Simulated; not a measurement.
# La2Fe2Se2O3 (I4/mmm): seeking the equilibrium cell, part 4 of 4

Where does the pressure of La2Fe2Se2O3 (I4/mmm) vanish?

DFT PBE+U (U_eff = 4 eV on Fe 3d), scalar-relativistic, plane waves, PAW. Earlier steps stand in the parts before.

## 5. The same volume, run 4

The input, input.yaml:

```yaml
crystal:
  lattice:
    - [-2.0596758675, 2.0596869678, 9.5000985998]
    - [2.0596758675, -2.0596869678, 9.5000985998]
    - [2.0596758675, 2.0596869678, -9.5000985998]
  atoms:
    - { symbol: La, position: [0.3138580581, 0.3138580581, 0.0] }
    - { symbol: La, position: [0.6861419419, 0.6861419419, 0.0] }
    - { symbol: Fe, position: [0.0, 0.5, 0.5], spin: 3.63 }
    - { symbol: Fe, position: [0.5, 0.0, 0.5], spin: -3.63 }
    - { symbol: Se, position: [0.902504015, 0.902504015, 0.0] }
    - { symbol: Se, position: [0.097495985, 0.097495985, 0.0] }
    - { symbol: O, position: [0.5, 0.5, 0.0] }
    - { symbol: O, position: [0.2500004621, 0.7500004621, 0.5] }
    - { symbol: O, position: [0.7499995379, 0.2499995379, 0.5] }
basis:
  ecutwfc: 420
  ecutrho_ratio: 4
kpoints:
  mp_grid: { grid: [6, 6, 6] }
hamiltonian:
  xc: pbe
  hubbard: { sites: [{ species: Fe, l: d, u_eff: 4.0 }] }
scf:
  occupations: { method: gaussian, width: 0.05 }
  lower_state_search: "off"
output:
  forces: true
  stress: true
  eigenvalues: true
  populations: true
magnetization:
  spin_polarized: true
relax:
  f_tol: 0.01
  max_steps: 40
  cell: { stress_tol: 0.1, fix: [volume] }
checkpoint:
  read: start.run
  write: ck
  compress: false
  write_wavefunctions: false
  write_every: 100000
```

The run starts from a saved state of the same cell, the folder start.run.

Command:

```sh
$ dft run input.yaml --threads 8 --pin off --max-ram 22528MiB --backend cpu --events-out ev --progress --plain --runs-dir out
```

What it wrote:

```text
Warning: RAYON_NUM_THREADS=8 ignored (pool sized by the plan → 8); use --threads N
basis.fft_grid_basis auto: the FFT boxes are laid along the combinations [[1, 0, 1], [0, 1, 1], [0, 0, 1]] of the cell's own vectors, 4.119, 4.119 and 9.937 Å long. The dense box has 30×30×72 points. Along the cell's own vectors, as sized, it would have 72×72×72, 5.76 times as many. Of the 8 symmetry operations that the crystal satisfies within crystal.symmetry.tolerance (time reversal apart; of a slab, those that keep its plane) the dense box along the cell's own vectors carries 8, and the one as laid loses 6 of those. basis.fft_grid_basis: typed keeps the cell's own vectors: state it where this run's energies or levels are differenced outside the engine with another run's, or held beside a run that keeps those vectors.
La: projections on atomic orbitals take those of the free atom [Kr 4d10] 4f0 5s2 5p6 5d1 6s2, of charge +0.00 (hamiltonian.pseudopotentials.projection_atoms); the dataset's partial waves leave at most 1.9e-5 of an orbital's norm unspanned inside its sphere
Fe: projections on atomic orbitals take those of the free atom [Ne] 3s2 3p6 3d6 4s2, of charge +0.00 (hamiltonian.pseudopotentials.projection_atoms); the dataset's partial waves leave at most 1.1e-6 of an orbital's norm unspanned inside its sphere
Se: projections on atomic orbitals take those of the free atom [Ar] 3d10 4s2 4p4, of charge +0.00 (hamiltonian.pseudopotentials.projection_atoms); the dataset's partial waves leave at most 2.3e-6 of an orbital's norm unspanned inside its sphere
O: projections on atomic orbitals take those of the free atom [He] 2s2 2p4, of charge +0.00 (hamiltonian.pseudopotentials.projection_atoms); the dataset's partial waves leave at most 1.9e-8 of an orbital's norm unspanned inside its sphere
Engine: dft, x86_64-unknown-linux-gnu
Pseudopotentials: kind: paw
Pseudopotential: La, paw, valence charge 11, recommended cutoff 420 eV (normal), La.paw
Pseudopotential: Fe, paw, valence charge 16, recommended cutoff 420 eV (normal), Fe.paw
Pseudopotential: Se, paw, valence charge 16, recommended cutoff 420 eV (normal), Se.paw
Pseudopotential: O, paw, valence charge 6, recommended cutoff 420 eV (normal), O.paw
Functional definition: PBE
  parameter kappa = 0.804
  parameter beta = 0.06672455060314922
  exchange = pbe_x(kappa = kappa, mu = beta*pi^2/3)
  correlation = pbe_c(beta = beta)
Crystal: 9 atoms, lattice volume = 161.209 Å³
Basis set: ecut = 420 eV, 3179 PW (Γ), FFT grids on a1+a3, a2+a3, a3, exchange–correlation on 60×60×144 points (8 copies of the dense FFT grid, shifted against one another)
Bands: 67, of which v1, the nominal top of the filled ones, is band 52 counted from 1 (51 counted from 0)
Symmetry: 8 space group operations
Space group: Immm (ITA 71), of the structure as read, at distance tolerance 5.4e-5 Å
k-points: 46 of 216
Non-local potential: La, projectors of the file, l = 0: 3, l = 1: 2, l = 2: 2, l = 3: 3
Non-local potential: Fe, projectors of the file, l = 0: 3, l = 1: 2, l = 2: 3, l = 3: 1
Non-local potential: Se, projectors of the file, l = 0: 2, l = 1: 2, l = 2: 3, l = 3: 1
Non-local potential: O, projectors of the file, l = 0: 2, l = 1: 2, l = 2: 1
PAW form: soft (Blöchl's): semilocal exchange-correlation on the pseudo side does not see the compensation charge
PAW one-centre angular grid: La, 590 points (default); XC on 64 Gauss nodes
PAW one-centre angular grid: Fe, 590 points (default); XC on 64 Gauss nodes
PAW one-centre angular grid: Se, 590 points (default); XC on 64 Gauss nodes
PAW one-centre angular grid: O, 110 points (default); XC on 64 Gauss nodes
Initial density: read from a saved state, or passed on in memory by an earlier SCF of this step, an earlier step, the calling program or the single point that the run made first
Starting moments: Σ|m| = 7.26 μB on 2 of 9 sites; this step starts from the density that it was given
Initial wavefunctions: pseudopotential atomic-orbital guess
Functional: x = pbe(κ = 0.804, μ = 0.2195149727645171), c = pbe(β = 0.06672455060314922)
iter 1 solved again at ethr=1.96e-7 eV; its pass at ethr=3.10e-3 eV (dr2=2.04e-4 eV) is discarded
SCF iter   1: F=—  HF=-34109.619247 eV  |F-HF|=—  |Δ(HF+E_count)|=         —  Δρ=5.09e-7 (↑4.97e-7 ↓5.09e-7)  dr2=6.11e-10  dr2_m=8.54e-11  M=0.000 μB ∫|m|=7.529 μB  β_m=0.30  ethr=1.96e-7  ⟨swp⟩=3.5  Hψ=39885  notcnv=0
eigensolver tolerance schedule: the retry pair's looser diagonalisation over-reported the residual by 334299.67 of it (diagonalisation noise at an unbounded share of the residual, at the tolerance the schedule requests for it); recorded, not acted on — ethr = c·dr2/N_el stays at c = 1.0e-1
preconditioner: auto → Resta (q_TF=auto, 2.536 Å⁻¹)  ε∞=5.9  [insulator: Δε(μ)=2.304 eV  Ē_g=10.604 eV  σ=0.050 eV  W_gap=1.00  n_scr=50 (ndim 8)  ℏωp=23.4 eV  f_vac=0.000  D(μ)=0.00/eV (n_scr^D=0)  ε∞_Penn≈5.9]
spin=Collinear: Resta preconditioning applied to the charge; magnetization (m = ρ↑ − ρ↓) channel mixes plain (no charge-response kernel on spin).
SCF iter   2: F=—  HF=-34109.619249 eV  |F-HF|=—  |Δ(HF+E_count)|=   2.79e-6  Δρ=3.55e-7 (↑3.52e-7 ↓3.55e-7)  dr2=2.41e-10  dr2_m=3.71e-11  M=0.000 μB ∫|m|=7.529 μB  β_m=0.47  ethr=1.00e-12  ⟨swp⟩=9.2  Hψ=25857  notcnv=0
SCF iter   3: F=-34109.619249 eV  HF=-34109.619249 eV  |F-HF|=7.13e-10  |Δ(HF+E_count)|=   2.18e-9  Δρ=2.21e-7 (↑2.20e-7 ↓2.21e-7)  dr2=1.03e-10  dr2_m=2.30e-11  M=0.000 μB ∫|m|=7.529 μB  ethr=1.00e-12  ⟨swp⟩=1.0  Hψ=13128  notcnv=0
SCF 1 converged in 3 iterations: F = -34109.619249 eV  dr2 = 1.03e-10
relax step   1: F+E_penalty+E_count = -34109.61924930 eV  Δ(F+E_penalty+E_count) = +0.000e0 eV  max|allowed force component| = 3.752e-3 eV/Å  Δτ_max = 0.0000 Å  P = +0.007 GPa  Ω = 161.209 Å³  fix = [volume]  reactions: volume +0.007 GPa  (3 SCF iters, dr2 threshold 1.00e-7 eV, accepted)
Initial density: handed on by an earlier stage of this run
Initial wavefunctions: pseudopotential atomic-orbital guess (no wavefunctions were taken with the density)
iter 1 solved again at ethr=1.96e-7 eV; its pass at ethr=3.10e-3 eV (dr2=2.04e-4 eV) is discarded
SCF iter   1: F=—  HF=-34109.619249 eV  |F-HF|=—  |Δ(HF+E_count)|=         —  Δρ=3.40e-7 (↑3.32e-7 ↓3.40e-7)  dr2=2.86e-10  dr2_m=4.21e-11  M=0.000 μB ∫|m|=7.529 μB  β_m=0.30  ethr=1.96e-7  ⟨swp⟩=3.5  Hψ=39885  notcnv=0
eigensolver tolerance schedule: the retry pair's looser diagonalisation over-reported the residual by 714307.23 of it (diagonalisation noise at an unbounded share of the residual, at the tolerance the schedule requests for it); recorded, not acted on — ethr = c·dr2/N_el stays at c = 1.0e-1
spin=Collinear: Resta preconditioning applied to the charge; magnetization (m = ρ↑ − ρ↓) channel mixes plain (no charge-response kernel on spin).
SCF iter   2: F=—  HF=-34109.619249 eV  |F-HF|=—  |Δ(HF+E_count)|=   7.54e-7  Δρ=2.07e-7 (↑2.05e-7 ↓2.07e-7)  dr2=7.68e-11  dr2_m=1.89e-11  M=0.000 μB ∫|m|=7.529 μB  β_m=0.35  ethr=1.00e-12  ⟨swp⟩=11.0  Hψ=33631  notcnv=0
SCF iter   3: F=-34109.619249 eV  HF=-34109.619249 eV  |F-HF|=2.04e-10  |Δ(HF+E_count)|=  2.04e-10  Δρ=1.62e-7 (↑1.60e-7 ↓1.62e-7)  dr2=4.33e-11  dr2_m=1.48e-11  M=0.000 μB ∫|m|=7.529 μB  ethr=1.00e-12  ⟨swp⟩=2.1  Hψ=17437  notcnv=0
SCF 2 converged in 3 iterations: F = -34109.619249 eV  dr2 = 4.33e-11
relax step   2: F+E_penalty+E_count = -34109.61924930 eV  Δ(F+E_penalty+E_count) = -6.548e-11 eV  max|allowed force component| = 3.749e-3 eV/Å  Δτ_max = 0.0000 Å  P = +0.007 GPa  Ω = 161.209 Å³  fix = [volume]  reactions: volume +0.007 GPa  stress off target by 4.93e-2 GPa on what of the cell is left free  SCF on the basis re-selected at this cell (its energy is not comparable with the rows above)  (3 SCF iters)
basis re-selected at this cell: Δ(F+E_penalty+E_count) = -6.548e-11 eV, ΔP = -0.000 GPa vs the last step (what re-selecting the basis moved, of the pressure what is left beyond the Pulay correction that the steps carried, after the strain that the cell walked since its last selection, with what the two solves' SCF thresholds leave and, on support functions, any second-order correction that the steps lacked; it is no measure of the basis error at this ecutwfc). This SCF's stress stands 4.93e-2 GPa from its target on what of the cell is left free (relax.cell.stress_tol is 1.00e-1 GPa) and its largest allowed force component is 3.75e-3 eV/Å (relax.f_tol is 1.00e-2 eV/Å): within both
SCF converged after 3 iterations
Magnetization: 0.0000 μB (52.0000 up, 52.0000 down)
Absolute magnetization: 7.5319 μB (∫|ρ↑−ρ↓|, with the PAW one-centre terms)
Spin contamination: 3.9646 ħ² per cell (⟨S²⟩ above its minimum at these occupations)
Per-site moments (μB) at R_I (Å): [(9.197285603911907e-9, 0.9860715956111534), (9.197285441065184e-9, 0.9860715956111531), (3.3022659010870736, 0.8496208742174999), (-3.3022574363022996, 0.8496162953437502), (-3.717273264863033e-7, 1.1426927201769574), (-3.717273262725157e-7, 1.1426927201769574), (-1.1810717591305449e-6, 0.8496162953437502), (4.667117975520459e-10, 0.9860715956111534), (4.667115835740931e-10, 0.9860715956111531)]
Free energy (F): -34109.619249 eV
Harris-Foulkes:  -34109.619249 eV  (|F-HF|=2.04e-10)
Internal energy: -34109.619249 eV  (E = F + TS)
E sigma→0 (E₀):  -34109.619249 eV
Fermi energy:    11.538437 eV
--- Per-component energies (eV) ---
  E_band       = -1401.429334
  E_kinetic    = 1827.435224
  E_local      = -14064.951190  (includes V_loc(G=0)·N_el)
  E_nonlocal   = -393.945291
  E_hartree    = 6366.177165
  E_xc         = -939.598337
  E_vxc        = -1071.157516  (∫ρ·V_xc dr)
  E_hubbard    = 1.571938  (on-site DFT+U / exact-exchange correction)
  E_vhub       = -22.128521  (the Hubbard potential's part of the band-sum identity)
  E_paw        = -17873.342204  (= ΣΔE_a)
  E_vpaw       = -409.043808  (= ΣTr[D̂ρ^β])
  E_aug_tail   = 0.007402  (compensation charges beyond the density's cutoff)
  E_ewald      = -9032.973955
  E_smearing   = -0.000000  (= −TS)
  E_closure    = 0.000000  (closes the sum)
  Σ components = -34109.619249   (vs F -34109.619249, Δ=0.00e0)
--- Forces (eV/Å), atoms counted from 1 ---
  atom   1  La     0.00000000     0.00000000     0.00374889
  atom   2  La     0.00000000     0.00000000    -0.00374889
  atom   3  Fe     0.00000000     0.00000000     0.00000000
  atom   4  Fe     0.00000000     0.00000000     0.00000000
  atom   5  Se     0.00000000     0.00000000     0.00003412
  atom   6  Se     0.00000000     0.00000000    -0.00003412
  atom   7  O      0.00000000     0.00000000    -0.00000000
  atom   8  O      0.00000000     0.00000000    -0.00005271
  atom   9  O      0.00000000     0.00000000     0.00005271
  max |Σ_I F_I| component: 1.36e-20 eV/Å
--- Stress (GPa, compression-positive) ---
       -0.017030       0.000000       0.000000
        0.000000      -0.017621       0.000000
        0.000000       0.000000       0.056574
  P = ⅓ Tr σ = 0.0073 GPa (0.073 kbar)
--- Band table (eV; the first three rows and the last of 92) ---
  k-point 0 ↑: bands = ["-78.6569", "-74.5327", "-45.6601", "-44.2532", "-44.1678", "-40.9377", "-40.5704", "-40.4910", "-35.7850", "-35.7850", "-35.7843", "-35.7842", "-35.7838", "-35.7838", "-35.7829", "-35.7829", "-35.7798", "-35.7793", "-20.7161", "-20.5202", "-7.7466", "-7.5924", "-6.3598", "-4.5600", "-4.5583", "-4.2726", "-4.1051", "-4.1033", "-3.0673", "-1.4453", "-1.1360", "5.1641", "5.2629", "5.2679", "5.4144", "6.2356", "6.2504", "6.3194", "6.4988", "7.1105", "7.3108", "7.3222", "7.5876", "7.8308", "8.3918", "8.3956", "9.0247", "9.3920", "9.8303", "9.8594", "10.1108", "10.2083", "12.9165", "13.0164", "13.1600", "13.2232", "13.5069", "13.7873", "13.9094", "13.9862", "14.2419", "14.2435", "14.2464", "14.2728", "14.2774", "14.2812", "14.3130"]
  k-point 1 ↑: bands = ["-78.6567", "-74.5326", "-45.6602", "-44.2532", "-44.1678", "-40.9382", "-40.5707", "-40.4910", "-35.7850", "-35.7850", "-35.7842", "-35.7841", "-35.7838", "-35.7838", "-35.7829", "-35.7829", "-35.7798", "-35.7793", "-20.6722", "-20.5242", "-7.7299", "-7.5945", "-6.9936", "-4.7177", "-4.3359", "-4.1868", "-4.1451", "-3.8001", "-2.7267", "-1.4510", "-1.0834", "4.7451", "4.8528", "5.0791", "5.4643", "5.6804", "6.3812", "6.7958", "7.0045", "7.2510", "7.2770", "7.4200", "7.6594", "7.8630", "8.4164", "8.4991", "8.7096", "9.1008", "9.2185", "9.6709", "9.8412", "10.1216", "13.0612", "13.2107", "13.3024", "13.5898", "13.9271", "13.9826", "14.0038", "14.1041", "14.1944", "14.2216", "14.2442", "14.2541", "14.2847", "14.3315", "14.3464"]
  k-point 2 ↑: bands = ["-78.6562", "-74.5329", "-45.6606", "-44.2534", "-44.1678", "-40.9388", "-40.5709", "-40.4909", "-35.7851", "-35.7851", "-35.7840", "-35.7840", "-35.7839", "-35.7837", "-35.7830", "-35.7829", "-35.7797", "-35.7792", "-20.5828", "-20.5328", "-7.9096", "-7.7335", "-7.3934", "-4.7048", "-4.4682", "-4.3472", "-4.2195", "-2.8254", "-2.5437", "-1.2566", "-1.0109", "3.8299", "4.0421", "4.8061", "5.6644", "5.9642", "6.3527", "6.7884", "6.8639", "7.2554", "7.6704", "7.6910", "7.9642", "7.9996", "8.1491", "8.3368", "8.5630", "8.9191", "9.0989", "9.2807", "9.7936", "9.9529", "13.3006", "13.3542", "13.4992", "13.8470", "13.8474", "14.0496", "14.0822", "14.1602", "14.1859", "14.2112", "14.2643", "14.3094", "14.3638", "14.4076", "14.4519"]
  k-point 45 ↓: bands = ["-78.6569", "-74.5327", "-45.6601", "-44.2532", "-44.1678", "-40.9377", "-40.5704", "-40.4910", "-35.7850", "-35.7850", "-35.7843", "-35.7842", "-35.7838", "-35.7838", "-35.7829", "-35.7829", "-35.7798", "-35.7793", "-20.7160", "-20.5203", "-7.7202", "-7.6212", "-6.3598", "-4.5599", "-4.5583", "-4.2664", "-4.1051", "-4.1033", "-3.0566", "-1.5306", "-1.0622", "5.1294", "5.1641", "5.2698", "5.4152", "6.2285", "6.2372", "6.3114", "6.8120", "7.1125", "7.3302", "7.3322", "7.3455", "8.1946", "8.3466", "8.4319", "9.2211", "9.3608", "9.6206", "9.6239", "9.6561", "10.3867", "12.8493", "13.0165", "13.2390", "13.3668", "13.6077", "13.9854", "14.0393", "14.0560", "14.2383", "14.2419", "14.2591", "14.2676", "14.2780", "14.2922", "14.3106"]
Occupation matrices written to <dir>
--- Relaxed structure (1 steps of the walk, 1 accepted, 1 SCFs on fresh bases) ---
  F+E_penalty+E_count = -34109.61924930 eV   max|allowed force component| = 3.749e-3 eV/Å   (the final SCF, on the basis selected at the relaxed cell)
  cell:  # Å, volume = 161.2086 Å³
    - [-2.0596758675, 2.0596869678, 9.5000985998]
    - [2.0596758675, -2.0596869678, 9.5000985998]
    - [2.0596758675, 2.0596869678, -9.5000985998]
  atoms:
    - { symbol: La, position: [0.3138580581, 0.3138580581, 0.0] }
    - { symbol: La, position: [0.6861419419, 0.6861419419, 0.0] }
    - { symbol: Fe, position: [0.0, 0.5, 0.5] }
    - { symbol: Fe, position: [0.5, 0.0, 0.5] }
    - { symbol: Se, position: [0.902504015, 0.902504015, 0.0] }
    - { symbol: Se, position: [0.097495985, 0.097495985, 0.0] }
    - { symbol: O, position: [0.5, 0.5, 0.0] }
    - { symbol: O, position: [0.25000046209999993, 0.7500004620999999, 0.5] }
    - { symbol: O, position: [0.7499995379000001, 0.24999953790000004, 0.5] }
--- Löwdin populations: 9 sites ---
  site symbol       q [e]    m [muB]
     0     La     10.2027     0.0000
     1     La     10.2027     0.0000
     2     Fe     14.9081     3.6064
     3     Fe     14.9081    -3.6064
     4     Se     16.6867     0.0000
     5     Se     16.6867     0.0000
     6      O      7.0237    -0.0000
     7      O      6.5087     0.0000
     8      O      6.5087     0.0000
  spilling = 0.003498 (of n_electrons = 104.000000)
```

Wall time 47 s (8 threads of Intel Xeon at 2.50GHz (Skylake/Cascade Lake), shared host); peak memory 1.7 GiB.

How the relaxation went:

| step | energy from step 1 (meV/atom) | largest force component (eV/Å) | pressure (GPa) | volume (Å³/atom) |
| --- | --- | --- | --- | --- |
| 1 | 0.0 | 0.004 | 0.01 | 17.912 |
| 2 | 0.0 | 0.004 | 0.01 | 17.912 |

Step 1 is the start. Step 2 repeats the geometry before it on a plane-wave basis chosen anew for the final cell, which leaves the energy as it was.

In short: volume 17.912 Å³/atom, pressure 0.01 GPa, gap on the mesh 2.30 eV, moments in the atoms' spheres Fe 3.30, -3.30 μB.

## 6. The runs together

| run | functional | volume (Å³/atom) | pressure (GPa) | energy from the first of its functional (meV/atom) | k mesh |
| --- | --- | --- | --- | --- | --- |
| 1 | PBE | 17.912 | 0.02 | 0.0 | 5×5×5 |
| 2 | PBE | 17.912 | 0.02 | -0.2 | 6×6×6 |
| 3 | PBE | 17.912 | 0.01 | -0.3 | 6×6×6 |
| 4 | PBE | 17.912 | 0.01 | -0.3 | 6×6×6 |

## 7. Outcome

This closing draws on all 4 parts.

| quantity | value |
| --- | --- |
| volume | 17.912 Å³/atom |
| pressure | 0.01 GPa |
| conventional cell | a = 4.119 Å, b = 4.119 Å, c = 19.000 Å, α = 90.00°, β = 90.00°, γ = 90.00° |
| gap on the mesh | 2.30 eV |
| moments in the spheres | Fe 3.30, -3.30 μB |

The volume stayed at 17.91 Å³/atom (-0.0 %), where 0.01 GPa is left. Open d and f shells can converge to several self-consistent states; these numbers belong to the ones reached here.
